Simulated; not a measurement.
# GaFe3: substituted relatives, part 3 of 3

Aim: put other elements on the sites of GaFe3 (Fe → Sn; Ga → Ge), relax each crystal within the symmetry of the start, and see how size, gap and stability follow.

DFT r2SCAN, scalar-relativistic, plane waves, PAW.

**8. The relaxation (Fe3Ge)**

input.yaml

```yaml
crystal:
  lattice:
    - [3.6313485506, 0.0, 0.0]
    - [0.0, 3.6313485506, 0.0]
    - [0.0, 0.0, 3.6313485506]
  atoms:
    - { symbol: Ge, position: [0.0, 0.0, 0.0], spin: -0.15 }
    - { symbol: Fe, position: [0.0, 0.5, 0.5], spin: 2.95 }
    - { symbol: Fe, position: [0.5, 0.0, 0.5], spin: 2.95 }
    - { symbol: Fe, position: [0.5, 0.5, 0.0], spin: 2.95 }
basis:
  ecutwfc: 500
kpoints:
  mp_grid: { grid: [12, 12, 12] }
hamiltonian:
  xc: r2scan
scf:
  occupations: { method: gaussian, width: 0.1 }
output:
  forces: true
  stress: true
  eigenvalues: true
  populations: true
magnetization:
  spin_polarized: true
relax:
  adjacent_minimum: "off"
  f_tol: 0.01
  max_steps: 60
  cell: { stress_tol: 0.1 }
```

Run with:

```sh
$ dft run input.yaml --threads 1 --pin off --max-ram 2560MiB --backend cpu --events-out ev --progress --plain --runs-dir out
```

Standard output:

```text
Warning: RAYON_NUM_THREADS=1 ignored (pool sized by the plan → 1); use --threads N
Engine: dft, aarch64-unknown-linux-gnu
Pseudopotentials: kind: paw
Pseudopotential: Ge, paw, valence charge 14, recommended cutoff 500 eV (meta_gga), Ge.paw
Pseudopotential: Fe, paw, valence charge 16, recommended cutoff 500 eV (meta_gga), Fe.paw
Functional definition: r2SCAN
  parameter k0 = 0.174
  parameter k1 = 0.065
  parameter a1 = 4.9479
  exchange = r2scan_x(k0 = k0, k1 = k1, a1 = a1)
  correlation = r2scan_c
Crystal: 4 atoms, lattice volume = 47.885 Å³
Basis set: ecut = 500 eV, 1213 PW (Γ), exchange–correlation on 108×108×108 points (64 copies of the dense FFT grid, shifted against one another)
Bands: 43, of which v1, the nominal top of the filled ones, is band 31 counted from 1 (30 counted from 0)
Symmetry: 48 space group operations
Space group: Pm-3m (ITA 221), of the structure as read, at distance tolerance 3.6e-5 Å
Magnetic group: BNS 221.92 (UNI 1594), of the structure as read, at distance tolerance 3.6e-5 Å
k-points: 84 of 1728
Non-local potential: Ge, projectors of the file, l = 0: 2, l = 1: 2, l = 2: 3, l = 3: 1
Non-local potential: Fe, projectors of the file, l = 0: 3, l = 1: 2, l = 2: 3, l = 3: 1
PAW form: soft (Blöchl's): semilocal exchange-correlation on the pseudo side does not see the compensation charge
PAW frozen core: Ge, regenerated for the run's functional (the file was generated under x = pbe(κ = 0.804, μ = 0.2195149727645171), c = pbe(β = 0.06672455060314922))
PAW frozen core: Fe, regenerated for the run's functional (the file was generated under x = pbe(κ = 0.804, μ = 0.2195149727645171), c = pbe(β = 0.06672455060314922))
PAW one-centre angular grid: Ge, 590 points (default); XC on 160 Gauss nodes
PAW one-centre angular grid: Fe, 590 points (default); XC on 160 Gauss nodes
Initial density: superposition of atomic densities (chi_scale 0.1, normalization cell)
Starting moments: Σ|m| = 9 μB on 4 of 4 sites
Initial wavefunctions: pseudopotential atomic-orbital guess
Functional: x = r2scan, c = r2scan; τ floored in thin density (d = 2e-4 eV/Å³)
iter 1 solved again at ethr=2.70e-3 eV; its pass at ethr=3.10e-3 eV (dr2=1.67e0 eV) is discarded
SCF iter   1: F=—  HF=-17757.463881 eV  |F-HF|=—  |Δ(HF+E_count)|=         —  Δρ=6.13e-2 (↑2.34e-2 ↓6.13e-2)  dr2=2.04e0  dr2_τ=2.01e-2  dr2_m=2.75e-1  M=7.950 μB ∫|m|=8.457 μB  β_m=1.00  ethr=2.70e-3  ⟨swp⟩=2.9  Hψ=37515  notcnv=0
Mixer restart at iter 1: flushing history
preconditioner: auto → Kerker (q_TF=auto, 2.848 Å⁻¹)  [metal: Δε(μ)=0.055 eV  Ē_g=14.933 eV  σ=0.100 eV  W_gap=0.30  n_scr=18 (ndim 8)  ℏωp=33.1 eV  f_vac=0.000  D(μ)=1.50/eV (n_scr^D=6)]
spin=Collinear: Kerker preconditioning applied to the charge; magnetization (m = ρ↑ − ρ↓) channel mixes plain (no charge-response kernel on spin).
SCF iter   2: F=—  HF=-17758.069564 eV  |F-HF|=—  |Δ(HF+E_count)|=   6.06e-1  Δρ=2.31e-2 (↑1.45e-2 ↓2.31e-2)  dr2=5.14e-1  dr2_τ=6.04e-3  dr2_m=3.14e-2  M=7.838 μB ∫|m|=8.626 μB  β_m=1.00  ethr=2.70e-3  ⟨swp⟩=3.2  Hψ=13269  notcnv=0  defer=152  κ⁻¹=1.0e0(r=1)
SCF iter   3: F=—  HF=-17759.482327 eV  |F-HF|=—  |Δ(HF+E_count)|=    1.41e0  Δρ=1.30e-2 (↑1.22e-2 ↓1.30e-2)  dr2=3.21e-1  dr2_τ=1.01e-3  dr2_m=3.59e-4  M=7.785 μB ∫|m|=8.653 μB  β_m=1.00  ethr=8.29e-4  ⟨swp⟩=2.0  Hψ=9913  notcnv=0  defer=574  κ⁻¹=3.1e-2(r=2)
SCF iter   4: F=—  HF=-17760.609802 eV  |F-HF|=—  |Δ(HF+E_count)|=    1.13e0  Δρ=8.27e-3 (↑7.49e-3 ↓8.27e-3)  dr2=1.50e-1  dr2_τ=3.66e-4  dr2_m=5.06e-4  M=7.734 μB ∫|m|=8.608 μB  β_m=1.00  ethr=5.17e-4  ⟨swp⟩=3.0  Hψ=12096  notcnv=0  defer=574  κ⁻¹=1.8e-2(r=3)
SCF iter   5: F=—  HF=-17760.785235 eV  |F-HF|=—  |Δ(HF+E_count)|=         —  Δρ=3.85e-3 (↑3.85e-3 ↓3.51e-3)  dr2=2.39e-2  dr2_τ=1.78e-4  dr2_m=2.01e-4  M=7.651 μB ∫|m|=8.501 μB  β_m=1.00  ethr=2.42e-4  ⟨swp⟩=2.7  Hψ=14913  notcnv=0  defer=575
Mixer restart at iter 5: flushing history
SCF iter   6: F=—  HF=-17760.817396 eV  |F-HF|=—  |Δ(HF+E_count)|=   3.22e-2  Δρ=2.68e-3 (↑2.68e-3 ↓2.54e-3)  dr2=1.18e-2  dr2_τ=8.09e-5  dr2_m=3.32e-5  M=7.653 μB ∫|m|=8.512 μB  β_m=1.00  ethr=3.86e-5  ⟨swp⟩=2.0  Hψ=9412  notcnv=0  defer=566  κ⁻¹=1.0e0(r=1)
SCF iter   7: F=—  HF=-17760.862536 eV  |F-HF|=—  |Δ(HF+E_count)|=   4.51e-2  Δρ=1.26e-3 (↑1.20e-3 ↓1.26e-3)  dr2=1.21e-3  dr2_τ=2.19e-5  dr2_m=2.90e-5  M=7.668 μB ∫|m|=8.528 μB  β_m=1.00  ethr=1.91e-5  ⟨swp⟩=2.0  Hψ=13863  notcnv=0  defer=568  κ⁻¹=1.2e-2(r=2)
SCF iter   8: F=—  HF=-17760.863727 eV  |F-HF|=—  |Δ(HF+E_count)|=   1.19e-3  Δρ=1.20e-3 (↑9.90e-4 ↓1.20e-3)  dr2=9.94e-4  dr2_τ=1.94e-5  dr2_m=9.34e-6  M=7.673 μB ∫|m|=8.529 μB  β_m=1.00  ethr=1.95e-6  ⟨swp⟩=1.0  Hψ=7224  notcnv=0  defer=569  κ⁻¹=2.6e-3(r=3)
SCF iter   9: F=—  HF=-17760.866474 eV  |F-HF|=—  |Δ(HF+E_count)|=   2.75e-3  Δρ=6.53e-4 (↑5.08e-4 ↓6.53e-4)  dr2=2.90e-4  dr2_τ=7.81e-6  dr2_m=7.37e-6  M=7.680 μB ∫|m|=8.535 μB  β_m=1.00  ethr=1.60e-6  ⟨swp⟩=2.4  Hψ=10724  notcnv=0  defer=569  κ⁻¹=1.7e-3(r=4)
SCF iter  10: F=—  HF=-17760.869401 eV  |F-HF|=—  |Δ(HF+E_count)|=   2.93e-3  Δρ=2.02e-4 (↑2.02e-4 ↓1.97e-4)  dr2=7.43e-5  dr2_τ=1.98e-7  dr2_m=6.79e-7  M=7.687 μB ∫|m|=8.543 μB  β_m=1.00  ethr=4.67e-7  ⟨swp⟩=2.0  Hψ=13114  notcnv=0  defer=569  κ⁻¹=2.4e-4(r=5)
SCF iter  11: F=—  HF=-17760.869573 eV  |F-HF|=—  |Δ(HF+E_count)|=   1.71e-4  Δρ=1.21e-4 (↑1.17e-4 ↓1.21e-4)  dr2=2.11e-5  dr2_τ=1.47e-7  dr2_m=7.41e-7  M=7.686 μB ∫|m|=8.543 μB  β_m=1.00  ethr=1.20e-7  ⟨swp⟩=2.0  Hψ=12457  notcnv=0  defer=569  κ⁻¹=8.7e-5(r=6)
SCF iter  12: F=—  HF=-17760.869598 eV  |F-HF|=—  |Δ(HF+E_count)|=   2.51e-5  Δρ=6.12e-5 (↑5.76e-5 ↓6.12e-5)  dr2=4.28e-6  dr2_τ=2.43e-8  dr2_m=2.34e-8  M=7.687 μB ∫|m|=8.543 μB  β_m=1.00  ethr=3.40e-8  ⟨swp⟩=2.5  Hψ=12497  notcnv=0  defer=569  κ⁻¹=1.9e-5(r=7)
SCF iter  13: F=—  HF=-17760.869599 eV  |F-HF|=—  |Δ(HF+E_count)|=   8.01e-7  Δρ=2.42e-5 (↑2.42e-5 ↓2.39e-5)  dr2=3.85e-7  dr2_τ=7.54e-9  dr2_m=1.78e-9  M=7.687 μB ∫|m|=8.543 μB  β_m=1.00  ethr=6.90e-9  ⟨swp⟩=2.0  Hψ=12080  notcnv=0  defer=569  κ⁻¹=4.7e-6(r=8)
SCF iter  14: F=—  HF=-17760.869603 eV  |F-HF|=—  |Δ(HF+E_count)|=   4.73e-6  Δρ=1.32e-5 (↑8.73e-6 ↓1.32e-5)  dr2=7.75e-8  dr2_τ=1.94e-9  dr2_m=2.05e-8  M=7.687 μB ∫|m|=8.543 μB  β_m=1.00  ethr=6.21e-10  ⟨swp⟩=2.0  Hψ=12489  notcnv=0  defer=569  κ⁻¹=1.1e-6(r=8)
SCF iter  15: F=—  HF=-17760.869604 eV  |F-HF|=—  |Δ(HF+E_count)|=   1.01e-6  Δρ=9.79e-6 (↑6.11e-6 ↓9.79e-6)  dr2=6.39e-8  dr2_τ=9.01e-10  dr2_m=4.19e-9  M=7.687 μB ∫|m|=8.543 μB  β_m=1.00  ethr=1.25e-10  ⟨swp⟩=2.0  Hψ=12474  notcnv=0  defer=569  κ⁻¹=1.0e-5(r=8)
SCF iter  16: F=—  HF=-17760.869605 eV  |F-HF|=—  |Δ(HF+E_count)|=   3.85e-7  Δρ=5.00e-6 (↑3.36e-6 ↓5.00e-6)  dr2=1.52e-8  dr2_τ=1.89e-10  dr2_m=7.66e-10  M=7.687 μB ∫|m|=8.543 μB  β_m=1.00  ethr=1.03e-10  ⟨swp⟩=2.0  Hψ=12214  notcnv=0  defer=569  κ⁻¹=5.1e-7(r=8)
SCF iter  17: F=-17760.869605 eV  HF=-17760.869605 eV  |F-HF|=5.09e-11  |Δ(HF+E_count)|=   1.72e-7  Δρ=4.99e-6 (↑3.54e-6 ↓4.99e-6)  dr2=2.39e-8  dr2_τ=1.03e-10  dr2_m=5.19e-10  M=7.687 μB ∫|m|=8.543 μB  ethr=2.46e-11  ⟨swp⟩=7.2  Hψ=30394  notcnv=0
SCF 1 converged in 17 iterations: F = -17760.869605 eV  dr2 = 2.39e-8
relax step   1: F+E_penalty+E_count = -17760.86960497 eV  Δ(F+E_penalty+E_count) = +0.000e0 eV  max|allowed force component| = 6.584e-29 eV/Å  Δτ_max = 0.0000 Å  P = +4.531 GPa  Ω = 47.885 Å³  (17 SCF iters, dr2 threshold 1.00e-7 eV, accepted)
[... 18 lines left out ...]
relax step   2: F+E_penalty+E_count = -17760.88393092 eV  Δ(F+E_penalty+E_count) = -1.433e-2 eV  max|allowed force component| = 9.729e-29 eV/Å  Δτ_max = 0.0000 Å  P = +1.473 GPa  Ω = 48.703 Å³  energy of the carried Pulay correction = -8.696e-4 eV  (10 SCF iters, dr2 threshold 4.00e-7 eV, accepted)
[... 13 lines left out ...]
relax step   3: F+E_penalty+E_count = -17760.88543996 eV  Δ(F+E_penalty+E_count) = -1.509e-3 eV  max|allowed force component| = 2.005e-29 eV/Å  Δτ_max = 0.0000 Å  P = +0.073 GPa  Ω = 49.107 Å³  energy of the carried Pulay correction = -1.293e-3 eV  (9 SCF iters, dr2 threshold 4.00e-7 eV, accepted)
[... 15 lines left out ...]
relax step   4: F+E_penalty+E_count = -17760.88683657 eV  Δ(F+E_penalty+E_count) = -1.397e-3 eV  max|allowed force component| = 3.537e-29 eV/Å  Δτ_max = 0.0000 Å  P = +0.097 GPa  Ω = 49.107 Å³  stress off target by 9.74e-2 GPa  SCF on the basis re-selected at this cell (its energy is not comparable with the rows above)  (11 SCF iters)
basis re-selected at this cell: Δ(F+E_penalty+E_count) = -1.397e-3 eV, ΔP = +0.025 GPa vs the last step (what re-selecting the basis moved, of the pressure what is left beyond the Pulay correction that the steps carried, after the strain that the cell walked since its last selection, with what the two solves' SCF thresholds leave and, on support functions, any second-order correction that the steps lacked; it is no measure of the basis error at this ecutwfc). This SCF's stress stands 9.74e-2 GPa from its target on what of the cell is left free (relax.cell.stress_tol is 1.00e-1 GPa) and its largest allowed force component is 3.54e-29 eV/Å (relax.f_tol is 1.00e-2 eV/Å): within both
SCF converged after 11 iterations
Stability not checked: this state was not tested for a lower state beside it, because the mixer in use, unlike msr1, does not test its closes by its own steps (another_mixer; see scf.mixing.algorithm and scf.lower_state_search)
Magnetization: 7.7831 μB (34.8915 up, 27.1085 down)
Absolute magnetization: 8.6759 μB (∫|ρ↑−ρ↓|, with the PAW one-centre terms)
Spin contamination: 0.2828 ħ² per cell (⟨S²⟩ above its minimum at these occupations)
Per-site moments (μB) at R_I (Å): [(-0.13519962763536378, 1.0681295068001238), (2.7280540180171693, 1.0681295068001238), (2.728054018017165, 1.0681295068001238), (2.7280540180171666, 1.0681295068001238)]
Free energy (F): -17760.886837 eV
Harris-Foulkes:  -17760.886837 eV  (|F-HF|=7.64e-11)
Internal energy: -17760.879198 eV  (E = F + TS)
E sigma→0 (E₀):  -17760.883018 eV
Entropy (-TS):   -0.007638 eV (-1.910 meV/atom)
Fermi energy:    17.774721 eV
--- Per-component energies (eV) ---
  E_band       = -792.182873
  E_kinetic    = 1160.468857
  E_local      = -8288.805702  (includes V_loc(G=0)·N_el)
  E_nonlocal   = 1093.853821
  E_hartree    = 3535.383801
  E_xc         = -408.907859
  E_vxc        = -572.496446  (∫ρ·V_xc dr)
  E_paw        = -6174.854769  (= ΣΔE_a)
  E_vpaw       = -1296.108179  (= ΣTr[D̂ρ^β])
  E_aug_tail   = 0.000758  (compensation charges beyond the density's cutoff)
  E_vtau       = 40.137372  (kinetic-family band-sum trace: ∫τ·v_τ [+ j·A + Jᵃ·Aᵃ] dr)
  E_ewald      = -8676.063916
  E_core_change = -1.954191  (= ΣΔE_core)
  E_smearing   = -0.007638  (= −TS)
  E_closure    = 0.000000  (closes the sum)
  Σ components = -17760.886837   (vs F -17760.886837, Δ=0.00e0)
--- Forces (eV/Å), atoms counted from 1 ---
  atom   1  Ge    -0.00000000     0.00000000    -0.00000000
  atom   2  Fe     0.00000000    -0.00000000    -0.00000000
  atom   3  Fe     0.00000000    -0.00000000     0.00000000
  atom   4  Fe    -0.00000000    -0.00000000    -0.00000000
  max |Σ_I F_I| component: 4.37e-29 eV/Å
--- Stress (GPa, compression-positive) ---
        0.097426       0.000000      -0.000000
        0.000000       0.097426       0.000000
       -0.000000       0.000000       0.097426
  P = ⅓ Tr σ = 0.0974 GPa (0.974 kbar)
--- Band table (eV; the first three rows and the last of 168) ---
  k-point 0 ↑: bands = ["-74.8016", "-74.7500", "-74.7500", "-39.5950", "-39.5950", "-39.5950", "-39.5191", "-39.5191", "-39.5191", "-39.2979", "-39.2979", "-39.2979", "-7.5875", "-7.5875", "-7.5835", "-7.5835", "-7.5835", "5.1141", "11.5424", "12.7002", "12.7002", "13.0323", "13.0323", "13.0323", "14.7721", "14.7721", "14.7721", "15.4455", "15.4455", "16.0768", "16.4791", "16.4791", "16.4791", "16.6396", "16.6396", "16.6396", "20.7165", "24.1294", "24.1294", "27.5266", "27.5266", "27.5266", "30.7756"]
[... 3 lines left out ...]
--- Relaxed structure (3 steps of the walk, 3 accepted, 1 SCFs on fresh bases) ---
  F+E_penalty+E_count = -17760.88683657 eV   max|allowed force component| = 3.537e-29 eV/Å   (the final SCF, on the basis selected at the relaxed cell)
  cell:  # Å, volume = 49.1072 Å³
    - [3.6619714785154422, 5.617295671129437e-35, 0.0]
    - [-7.222237291452134e-35, 3.6619714785154422, 3.209883240645393e-35]
    - [6.419766481290786e-35, 3.209883240645393e-35, 3.6619714785154422]
  atoms:
    - { symbol: Ge, position: [7.181987894307642e-36, -1.89908333742423e-37, -6.215181831645575e-37] }
    - { symbol: Fe, position: [-1.6573818217696408e-36, 0.5, 0.5] }
    - { symbol: Fe, position: [0.5, -9.495416687965289e-37, 0.5] }
    - { symbol: Fe, position: [0.5, 0.5, -8.977484867838702e-37] }
--- Löwdin populations: 4 sites ---
  site symbol       q [e]    m [muB]
     0     Ge     14.8138    -0.2573
     1     Fe     15.5285     2.7365
     2     Fe     15.5285     2.7365
     3     Fe     15.5285     2.7365
  spilling = 0.009687 (of n_electrons = 62.000000)
```

Wall time 4 min (1 thread of Arm Neoverse V2, shared host); peak memory 0.69 GiB.

Relaxation path:

| step | E - E(step 1) (eV/cell) | largest force component (eV/Å) | pressure (GPa) | volume (Å³) |
| --- | --- | --- | --- | --- |
| 1 | 0.0000 | 0.0000 | 4.53 | 47.89 |
| 2 | -0.0143 | 0.0000 | 1.47 | 48.70 |
| 3 | -0.0158 | 0.0000 | 0.07 | 49.11 |
| 4 | -0.0172 | 0.0000 | 0.10 | 49.11 |

Step 1 is the start. Step 4 repeats the geometry before it on a plane-wave basis chosen anew for that cell, so its energy need not be comparable with the rows above.

|  | before | after | change |
| --- | --- | --- | --- |
| a (Å) | 3.631 | 3.662 | +0.8 % |
| b (Å) | 3.631 | 3.662 | +0.8 % |
| c (Å) | 3.631 | 3.662 | +0.8 % |
| volume (Å³/atom) | 11.97 | 12.28 | +2.6 % |
| shortest distance (Å) | 2.568 | 2.589 | +0.8 % |
| space group (0.01 Å) | Pm-3m | Pm-3m | same |

Forces and stress were held to the start's 48 operations: a distortion of lower symmetry was not tested.

Per atom:

```tsv
atom	moment in the atom's sphere (μB)	Löwdin electrons
Ge1	-0.14	14.81
Fe2	2.73	15.53
Fe3	2.73	15.53
Fe4	2.73	15.53
```

The Löwdin counts miss 0.60 of the 62 electrons, which the atomic orbitals do not span, so they are no charges.

**9. Side by side**

Lengths are those of the vectors of the cell that was run:

```tsv
swap	formula	volume (Å³/atom)	a (Å)	b (Å)	c (Å)	gap (eV)	space group	ΔH_f (eV/atom)	moment (μB/cell)
none	GaFe3	12.06	3.641	3.641	3.641	metal	Pm-3m (221)	-0.126	7.25
Fe → Sn	GaSn3	25.28	4.659	4.659	4.659	metal	Pm-3m (221)	0.235	0.00
Ga → Ge	Fe3Ge	12.28	3.662	3.662	3.662	metal	Pm-3m (221)	-0.075	7.78
```

Lengths are those of the computed cell. ΔH_f is taken against the elements in their standard states, computed with the same functional; temperature and zero-point motion are left out.

**10. Results**

What follows sums up all 3 parts.

| quantity | value |
| --- | --- |
| Fe → Sn (GaSn3) | 25.28 Å³/atom, gap none (metal), ΔH_f +0.23 eV/atom |
| Ga → Ge (Fe3Ge) | 12.28 Å³/atom, gap none (metal), ΔH_f -0.08 eV/atom |

The volume per atom runs from +1.8 % (Fe3Ge) to +109.5 % (GaSn3) against the relaxed parent. All of them are metals at this level. GaFe3 has the lowest formation energy in this structure (-0.13 eV/atom). GaSn3 lies above the elements, so it would not form from them in this structure. A negative value alone does not show stability: other structures and competing compounds were not computed. The magnetic state reached may not be the lowest one.
